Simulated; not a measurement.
**NbC: stress in a strained cell**

NbC is deformed so: equal xx and yy strain of +3 %. What stress and forces result, by LAPW, PAW and all-electron datasets made for the crystal?

Method: DFT PBE, scalar-relativistic.

## (1) The system as given

Symmetry: Fm-3m, No. 225, cubic system. The conventional cell has a = 4.400 Å, b = 4.400 Å, c = 4.400 Å, α = 90.00°, β = 90.00°, γ = 90.00°. Nb (site symmetry m-3m) has 6 C at 2.20 Å as nearest neighbours. Around C (site symmetry m-3m) lie 6 Nb at 2.20 Å.

Structure file:

```
Nb C
1.0
     0.00000    2.20000    2.20000
     2.20000    0.00000    2.20000
     2.20000    2.20000    0.00000
Nb C
1 1
Direct
  0.00000 0.00000 0.00000
  0.50000 0.50000 0.50000
```

Atoms are numbered in the order of the input: Nb1, C2.

## (2) After the deformation

Space group Fm-3m before, I4/mmm after.

## (3) Full-potential LAPW

File input.yaml:

```yaml
crystal:
  lattice:
    - [0.0, 2.266, 2.2]
    - [2.266, 0.0, 2.2]
    - [2.266, 2.266, 0.0]
  atoms:
    - { symbol: Nb, position: [0.0, 0.0, 0.0] }
    - { symbol: C, position: [0.5, 0.5, 0.5] }
kpoints:
  mp_grid: { grid: [14, 14, 14] }
  band_path:
    path:
      - [0.0, 0.0, 0.0]
      - [0.0, 0.5, 0.5]
      - [0.25, 0.75, 0.5]
      - [0.0, 0.5, 0.0]
      - [0.0, 0.0, 0.0]
      - [0.5, 0.5, 0.0]
      - [0.3826125, 0.6173875, 0.0]
      - [-0.3826125, 0.3826125, 0.0]
      - [0.0, 0.0, 0.0]
    npoints: 5
scf:
  occupations: { method: fermi_dirac, width: 0.08 }
hamiltonian:
  xc: pbe
  pseudopotentials: { kind: all_electron, lapw: { basis_error: 0.00025 } }
output:
  forces: true
  stress: true
  eigenvalues: true
```

The run is started by

```
$ dft run input.yaml --threads 1 --pin off --max-ram 3072MiB --backend cpu --events-out ev --progress --plain --runs-dir out
```

The log of the run:

```text
LAPW: plane waves up to 9.519 Å⁻¹, error target 2.5e-4 eV per atom; small_component_spin mean_spin; C in spheres of 0.974 Å, 6 of its electrons in bands, Dirac shells []; Nb in spheres of 1.226 Å, 31 of its electrons in bands, Dirac shells []
Engine: dft
Pseudopotentials: kind: all_electron
Pseudopotential: Nb, LAPW, valence charge 31, Koelling and Harmon's equation, gaussian nucleus
Pseudopotential: C, LAPW, valence charge 6, Koelling and Harmon's equation, gaussian nucleus
Functional definition: PBE
  parameter kappa = 0.804
  parameter beta = 0.06672455060314922
  exchange = pbe_x(kappa = kappa, mu = beta*pi^2/3)
  correlation = pbe_c(beta = beta)
Crystal: 2 atoms, lattice volume = 22.593 Å³
Basis set: ecut = 345.25991873444445 eV, 331 PW (Γ), exchange–correlation at level 2
Bands: 23, of which v1, the nominal top of the filled ones, is band 19 counted from 1 (18 counted from 0)
Symmetry: 16 space group operations
Space group: I4/mmm (ITA 139), of the structure as read, at distance tolerance 2.8e-5 Å
k-points: 244 of 2744
Non-local potential: Nb, projectors of the file, none
Non-local potential: C, projectors of the file, none
Initial density: superposition of atomic densities (chi_scale 0.1, normalization cell, long waves kept (reshape's long-wave potential 0.00 eV rms))
Initial wavefunctions: plane waves of lowest kinetic energy (no species holds an atomic orbital)
Functional: x = pbe(κ = 0.804, μ = 0.2195149727645171), c = pbe(β = 0.06672455060314922)
iter 1 solved again at ethr=2.64e-2 eV; its pass at ethr=1.00e-1 eV (dr2=9.78e0 eV) is discarded
SCF iter   1: F=—  HF=-104987.388699 eV  |F-HF|=—  |Δ(HF+E_count)|=         —  Δρ=1.80e-1  dr2=9.78e0  ethr=2.64e-2  ⟨swp⟩=2.0  Hψ=35712  notcnv=0
preconditioner: auto → Kerker (q_TF=auto, 2.962 Å⁻¹)  [metal: Δε(μ)=0.045 eV  Ē_g=10.957 eV  σ=0.080 eV  W_gap=0.14  n_scr=14 (ndim 8)  ℏωp=23.4 eV  f_vac=0.000  D(μ)=0.70/eV (n_scr^D=0)]
iter 2 solved again at ethr=5.63e-4 eV; its pass at ethr=2.64e-2 eV (dr2=2.08e-1 eV) is discarded
SCF iter   2: F=—  HF=-104983.678740 eV  |F-HF|=—  |Δ(HF+E_count)|=    3.71e0  Δρ=3.14e-2  dr2=2.08e-1  ethr=5.63e-4  ⟨swp⟩=2.0  Hψ=62216  notcnv=0
automatic band count: the SCF goes on with 27 bands, as 23 were too few: the levels above may hold too much charge
SCF iter   3: F=—  HF=-104983.693794 eV  |F-HF|=—  |Δ(HF+E_count)|=         —  Δρ=3.62e-2  dr2=4.17e-1  ethr=5.63e-4  ⟨swp⟩=2.0  Hψ=20098  notcnv=0  defer=1
the basis was enlarged: its passes take 259.2 KiB over the memory plan, 1 of 1 planned eigensolver slots
SCF iter   4: F=—  HF=-104983.667275 eV  |F-HF|=—  |Δ(HF+E_count)|=   2.65e-2  Δρ=6.07e-3  dr2=3.93e-3  ethr=5.63e-4  ⟨swp⟩=2.0  Hψ=18969  notcnv=0
SCF iter   5: F=—  HF=-104983.660727 eV  |F-HF|=—  |Δ(HF+E_count)|=   6.55e-3  Δρ=2.64e-3  dr2=1.51e-3  ethr=1.06e-5  ⟨swp⟩=2.0  Hψ=18280  notcnv=0
SCF iter   6: F=—  HF=-104983.660248 eV  |F-HF|=—  |Δ(HF+E_count)|=   4.79e-4  Δρ=1.26e-3  dr2=4.85e-4  ethr=4.09e-6  ⟨swp⟩=2.0  Hψ=18281  notcnv=0
SCF iter   7: F=—  HF=-104983.660147 eV  |F-HF|=—  |Δ(HF+E_count)|=   1.01e-4  Δρ=4.72e-4  dr2=5.55e-5  ethr=1.31e-6  ⟨swp⟩=2.0  Hψ=18278  notcnv=0
SCF iter   8: F=—  HF=-104983.660127 eV  |F-HF|=—  |Δ(HF+E_count)|=   2.04e-5  Δρ=7.35e-5  dr2=1.27e-6  ethr=1.50e-7  ⟨swp⟩=2.0  Hψ=18278  notcnv=0
SCF iter   9: F=—  HF=-104983.660126 eV  |F-HF|=—  |Δ(HF+E_count)|=   1.86e-7  Δρ=3.35e-5  dr2=3.16e-7  ethr=3.44e-9  ⟨swp⟩=2.0  Hψ=18278  notcnv=0
SCF iter  10: F=-104983.660126 eV  HF=-104983.660126 eV  |F-HF|=4.80e-10  |Δ(HF+E_count)|=   5.34e-8  Δρ=4.24e-6  dr2=3.82e-9  ethr=8.54e-10  ⟨swp⟩=2.0  Hψ=18278  notcnv=0
SCF 1 converged in 10 iterations: F = -104983.660126 eV  dr2 = 3.82e-9
NSCF: frozen V_eff on 41 k-points
SCF converged after 10 iterations
Free energy (F): -104983.660126 eV
Harris-Foulkes:  -104983.660126 eV  (|F-HF|=4.80e-10)
Internal energy: -104983.644778 eV  (E = F + TS)
E sigma→0 (E₀):  -104983.652452 eV
Entropy (-TS):   -0.015348 eV (-7.674 meV/atom)
Fermi energy:    20.368178 eV
--- Per-component energies (eV) ---
  E_band       = -5003.286852
  E_kinetic    = 108574.764242
  E_xc         = -3387.323479
  E_electrostatic = -210171.085542  (all electrons and nuclei)
  E_smearing   = -0.015348  (= −TS)
  E_closure    = 0.000000  (closes the sum)
  E_atoms      = -104963.180947  (free atoms, spherical and without spin; not in F)
  Σ components = -104983.660126   (vs F -104983.660126, Δ=0.00e0)
  Basis errors (estimates in eV, not in F): energy 9.8e-5 per atom: plane waves 8.9e-5 (5.1e-5 summed), levels above the bands 3.6e-90, relativity 1.8e-8, radial functions 9.3e-6, core shells 2.3e-12; eigenvalues (radial functions only) 5.8e-6; not estimated: angular momenta, meshes, grids; target (lapw.basis_error) 2.5e-4; muffin-tin radii C 0.974 Å, Nb 1.226 Å
--- Forces (eV/Å), atoms counted from 1 ---
  atom   1  Nb     0.00000000     0.00000000     0.00000000
  atom   2  C      0.00000000     0.00000000     0.00000000
  max |Σ_I F_I| component: 7.89e-31 eV/Å
--- Stress (GPa, compression-positive) ---
       -5.480063       0.000000       0.000000
        0.000000      -5.480063       0.000000
        0.000000       0.000000      11.178836
  P = ⅓ Tr σ = 0.0729 GPa (0.729 kbar)
--- Band table (eV; the first three rows and the last of 244) ---
  k-point 0: bands = ["-415.7756", "-323.6617", "-323.6617", "-323.6504", "-245.4616", "-173.2521", "-173.2505", "-173.2446", "-173.2446", "-173.2386", "-35.4057", "-11.1378", "-11.1378", "-11.1300", "6.9635", "18.9535", "18.9535", "19.2630", "20.0619", "20.0619", "20.2247", "20.5260", "20.8032", "27.8859", "30.3006", "41.8984", "42.5551"]
  k-point 1: bands = ["-415.7756", "-323.6617", "-323.6617", "-323.6504", "-245.4616", "-173.2521", "-173.2505", "-173.2446", "-173.2446", "-173.2386", "-35.4007", "-11.1779", "-11.1427", "-11.1356", "7.0906", "18.4606", "18.6856", "18.9011", "19.4690", "19.5840", "20.4442", "21.6418", "21.9125", "28.1270", "30.6071", "41.0999", "41.8100"]
  k-point 2: bands = ["-415.7756", "-323.6617", "-323.6617", "-323.6504", "-245.4616", "-173.2521", "-173.2505", "-173.2446", "-173.2446", "-173.2386", "-35.3867", "-11.2954", "-11.1564", "-11.1443", "7.4570", "17.4215", "17.7666", "17.9264", "19.6831", "19.7813", "20.8569", "23.0924", "23.4103", "28.7183", "31.4116", "39.4552", "40.3341"]
  k-point 243: bands = ["-415.7756", "-323.6617", "-323.6617", "-323.6504", "-245.4616", "-173.2521", "-173.2505", "-173.2446", "-173.2446", "-173.2386", "-35.2622", "-11.8435", "-11.4386", "-11.4386", "8.3036", "16.2061", "16.7303", "18.9020", "18.9020", "22.3191", "23.5175", "23.5175", "26.9361", "30.1358", "32.1736", "37.7024", "38.5188"]
```

Wall time 62 s (1 thread of Intel Xeon Platinum 8375C at 2.90GHz (Ice Lake), shared host); peak memory 0.83 GiB.

Read from it: pressure 0.07 GPa; no gap.

## (4) PAW on the default files

File input.yaml:

```yaml
crystal:
  lattice:
    - [0.0, 2.266, 2.2]
    - [2.266, 0.0, 2.2]
    - [2.266, 2.266, 0.0]
  atoms:
    - { symbol: Nb, position: [0.0, 0.0, 0.0] }
    - { symbol: C, position: [0.5, 0.5, 0.5] }
kpoints:
  mp_grid: { grid: [14, 14, 14] }
scf:
  occupations: { method: fermi_dirac, width: 0.08 }
hamiltonian:
  xc: pbe
  pseudopotentials: { kind: paw }
output:
  forces: true
  stress: true
  eigenvalues: true
  efg: { contact_densities: true }
```

The run is started by

```
$ dft run input.yaml --threads 1 --pin off --max-ram 3072MiB --backend cpu --events-out ev --progress --plain --runs-dir out
```

The log of the run:

```text
Nb: output.efg is read without spin–orbit coupling, which moves field gradients at and beside such atoms by some per cent and up to a factor of two; PAW files take it under magnetization.noncollinear and magnetization.spin_orbit
[... 1 set-up line as earlier in the session ...]
Pseudopotentials: kind: paw
Pseudopotential: Nb, paw, valence charge 13, recommended cutoff 420 eV (normal)
Pseudopotential: C, paw, valence charge 4, recommended cutoff 420 eV (normal)
[... 5 set-up lines as earlier in the session ...]
Crystal: 2 atoms, lattice volume = 22.593 Å³
Basis set: ecut = 420 eV, 443 PW (Γ), exchange–correlation on 48×48×48 points (8 copies of the dense FFT grid, shifted against one another)
Bands: 13, of which v1, the nominal top of the filled ones, is band 9 counted from 1 (8 counted from 0)
[... 2 set-up lines as earlier in the session ...]
k-points: 244 of 2744
Non-local potential: Nb, projectors of the file, l = 0: 3, l = 1: 2, l = 2: 2, l = 3: 1
Non-local potential: C, projectors of the file, l = 0: 2, l = 1: 2, l = 2: 1
PAW form: soft (Blöchl's): semilocal exchange-correlation on the pseudo side does not see the compensation charge
PAW one-centre angular grid: Nb, 590 points (default); XC on 64 Gauss nodes
PAW one-centre angular grid: C, 110 points (default); XC on 64 Gauss nodes
Initial density: superposition of atomic densities (neutral atoms: chi_scale 0, normalization atom), corrected by the library's trained network
Initial wavefunctions: pseudopotential atomic-orbital guess
[... 1 set-up line as earlier in the session ...]
SCF iter   1: F=—  HF=-4804.302002 eV  |F-HF|=—  |Δ(HF+E_count)|=         —  Δρ=4.07e-3  dr2=4.51e-3  ethr=1.77e-3  ⟨swp⟩=5.1  Hψ=37757  notcnv=0  defer=51
automatic band count: the SCF goes on with 17 bands, as 13 were too few: the levels above may hold too much charge
preconditioner: auto → none  [metal: Δε(μ)=0.011 eV  Ē_g=13.844 eV  σ=0.080 eV  W_gap=0.03  n_scr=8 (ndim 8)  ℏωp=23.4 eV  f_vac=0.000  D(μ)=0.73/eV (n_scr^D=0)  sad-step TF]
SCF iter   2: F=—  HF=-4804.301445 eV  |F-HF|=—  |Δ(HF+E_count)|=   5.57e-4  Δρ=2.99e-3  dr2=2.60e-3  ethr=2.65e-5  ⟨swp⟩=1.1  Hψ=6191  notcnv=0  defer=65
SCF iter   3: F=—  HF=-4804.300963 eV  |F-HF|=—  |Δ(HF+E_count)|=   4.81e-4  Δρ=4.95e-4  dr2=7.26e-5  ethr=1.53e-5  ⟨swp⟩=1.3  Hψ=3793  notcnv=0  defer=65
SCF iter   4: F=—  HF=-4804.300944 eV  |F-HF|=—  |Δ(HF+E_count)|=   1.90e-5  Δρ=8.49e-5  dr2=7.01e-7  ethr=4.27e-7  ⟨swp⟩=2.2  Hψ=4991  notcnv=0  defer=65
iter 5 did not close the SCF: its close was put off for the readings that it lacked (scf_convergence_deferred on its scf_iter line)
SCF iter   5: F=-4804.300945 eV  HF=-4804.300945 eV  |F-HF|=6.81e-9  |Δ(HF+E_count)|=   3.08e-7  Δρ=2.21e-5  dr2=5.67e-8  ethr=4.12e-9  ⟨swp⟩=2.5  Hψ=5416  notcnv=0  defer=65
SCF iter   6: F=-4804.300945 eV  HF=-4804.300945 eV  |F-HF|=5.46e-12  |Δ(HF+E_count)|=   2.83e-8  Δρ=1.30e-6  dr2=1.59e-10  ethr=3.33e-10  ⟨swp⟩=5.3  Hψ=16341  notcnv=0
SCF 1 converged in 6 iterations: F = -4804.300945 eV  dr2 = 1.59e-10
SCF converged after 6 iterations
Free energy (F): -4804.300945 eV
Harris-Foulkes:  -4804.300945 eV  (|F-HF|=5.46e-12)
Internal energy: -4804.285591 eV  (E = F + TS)
E sigma→0 (E₀):  -4804.293268 eV
Entropy (-TS):   -0.015354 eV (-7.677 meV/atom)
Fermi energy:    18.574436 eV
--- Per-component energies (eV) ---
  E_band       = -36.902217
  E_kinetic    = 483.857451
  E_local      = -708.817148  (includes V_loc(G=0)·N_el)
  E_nonlocal   = 143.787994
  E_hartree    = 215.537074
  E_xc         = -224.968264
  E_vxc        = -274.388042  (∫ρ·V_xc dr)
  E_paw        = -3171.293331  (= ΣΔE_a)
  E_vpaw       = -112.416540  (= ΣTr[D̂ρ^β])
  E_aug_tail   = 0.000012  (compensation charges beyond the density's cutoff)
  E_ewald      = -1542.389379
  E_smearing   = -0.015354  (= −TS)
  E_closure    = 0.000000  (closes the sum)
  Σ components = -4804.300945   (vs F -4804.300945, Δ=0.00e0)
--- Forces (eV/Å), atoms counted from 1 ---
  atom   1  Nb    -0.00000000     0.00000000     0.00000000
  atom   2  C      0.00000000    -0.00000000     0.00000000
  max |Σ_I F_I| component: 2.37e-30 eV/Å
--- Stress (GPa, compression-positive) ---
       -5.460164       0.000000       0.000000
        0.000000      -5.460164      -0.000000
        0.000000       0.000000      11.207525
  P = ⅓ Tr σ = 0.0957 GPa (0.957 kbar)
--- PAW observables at the nuclei: V_zz in 10²¹ V/m², potentials from the cell's mean, atoms counted from 1 ---
  atom   1  Nb V_zz =    -5.443156   η = 0.0000   by run symmetry: allowed
            electrostatic potential = -6143.973409 V   contact ρ = 540908.505465 e/Å³
  atom   2  C  V_zz =    -0.466319   η = 0.0000   by run symmetry: allowed
            electrostatic potential = -426.206020 V   contact ρ = 869.254059 e/Å³
--- Band table (eV; the first three rows and the last of 244) ---
  k-point 0: bands = ["-37.1987", "-12.9327", "-12.9327", "-12.9251", "5.1686", "17.1603", "17.1603", "17.4696", "18.2687", "18.2687", "18.4324", "18.7339", "19.0113", "26.0788", "28.5040", "40.0999", "40.7577"]
  k-point 1: bands = ["-37.1937", "-12.9728", "-12.9376", "-12.9306", "5.2957", "16.6674", "16.8924", "17.1080", "17.6761", "17.7912", "18.6514", "19.8493", "20.1204", "26.3203", "28.8103", "39.3014", "40.0126"]
  k-point 2: bands = ["-37.1797", "-13.0903", "-12.9513", "-12.9392", "5.6624", "15.6280", "15.9731", "16.1331", "17.8898", "17.9880", "19.0636", "21.2996", "21.6177", "26.9123", "29.6144", "37.6560", "38.5371"]
  k-point 243: bands = ["-37.0549", "-13.6383", "-13.2334", "-13.2334", "6.5100", "14.4141", "14.9368", "17.1083", "17.1083", "20.5261", "21.7226", "21.7226", "25.1385", "28.3396", "30.3785", "35.9070", "36.7204"]
```

Wall time 6.1 s (1 thread of Intel Xeon Platinum 8375C at 2.90GHz (Ice Lake), shared host); peak memory 0.44 GiB.

This run gives: pressure 0.10 GPa; no gap; Vzz Nb1 -5.44 (η = 0.00), C2 -0.47 (η = 0.00) (10²¹ V/m²).

(Part 1 of 2 ends here.)
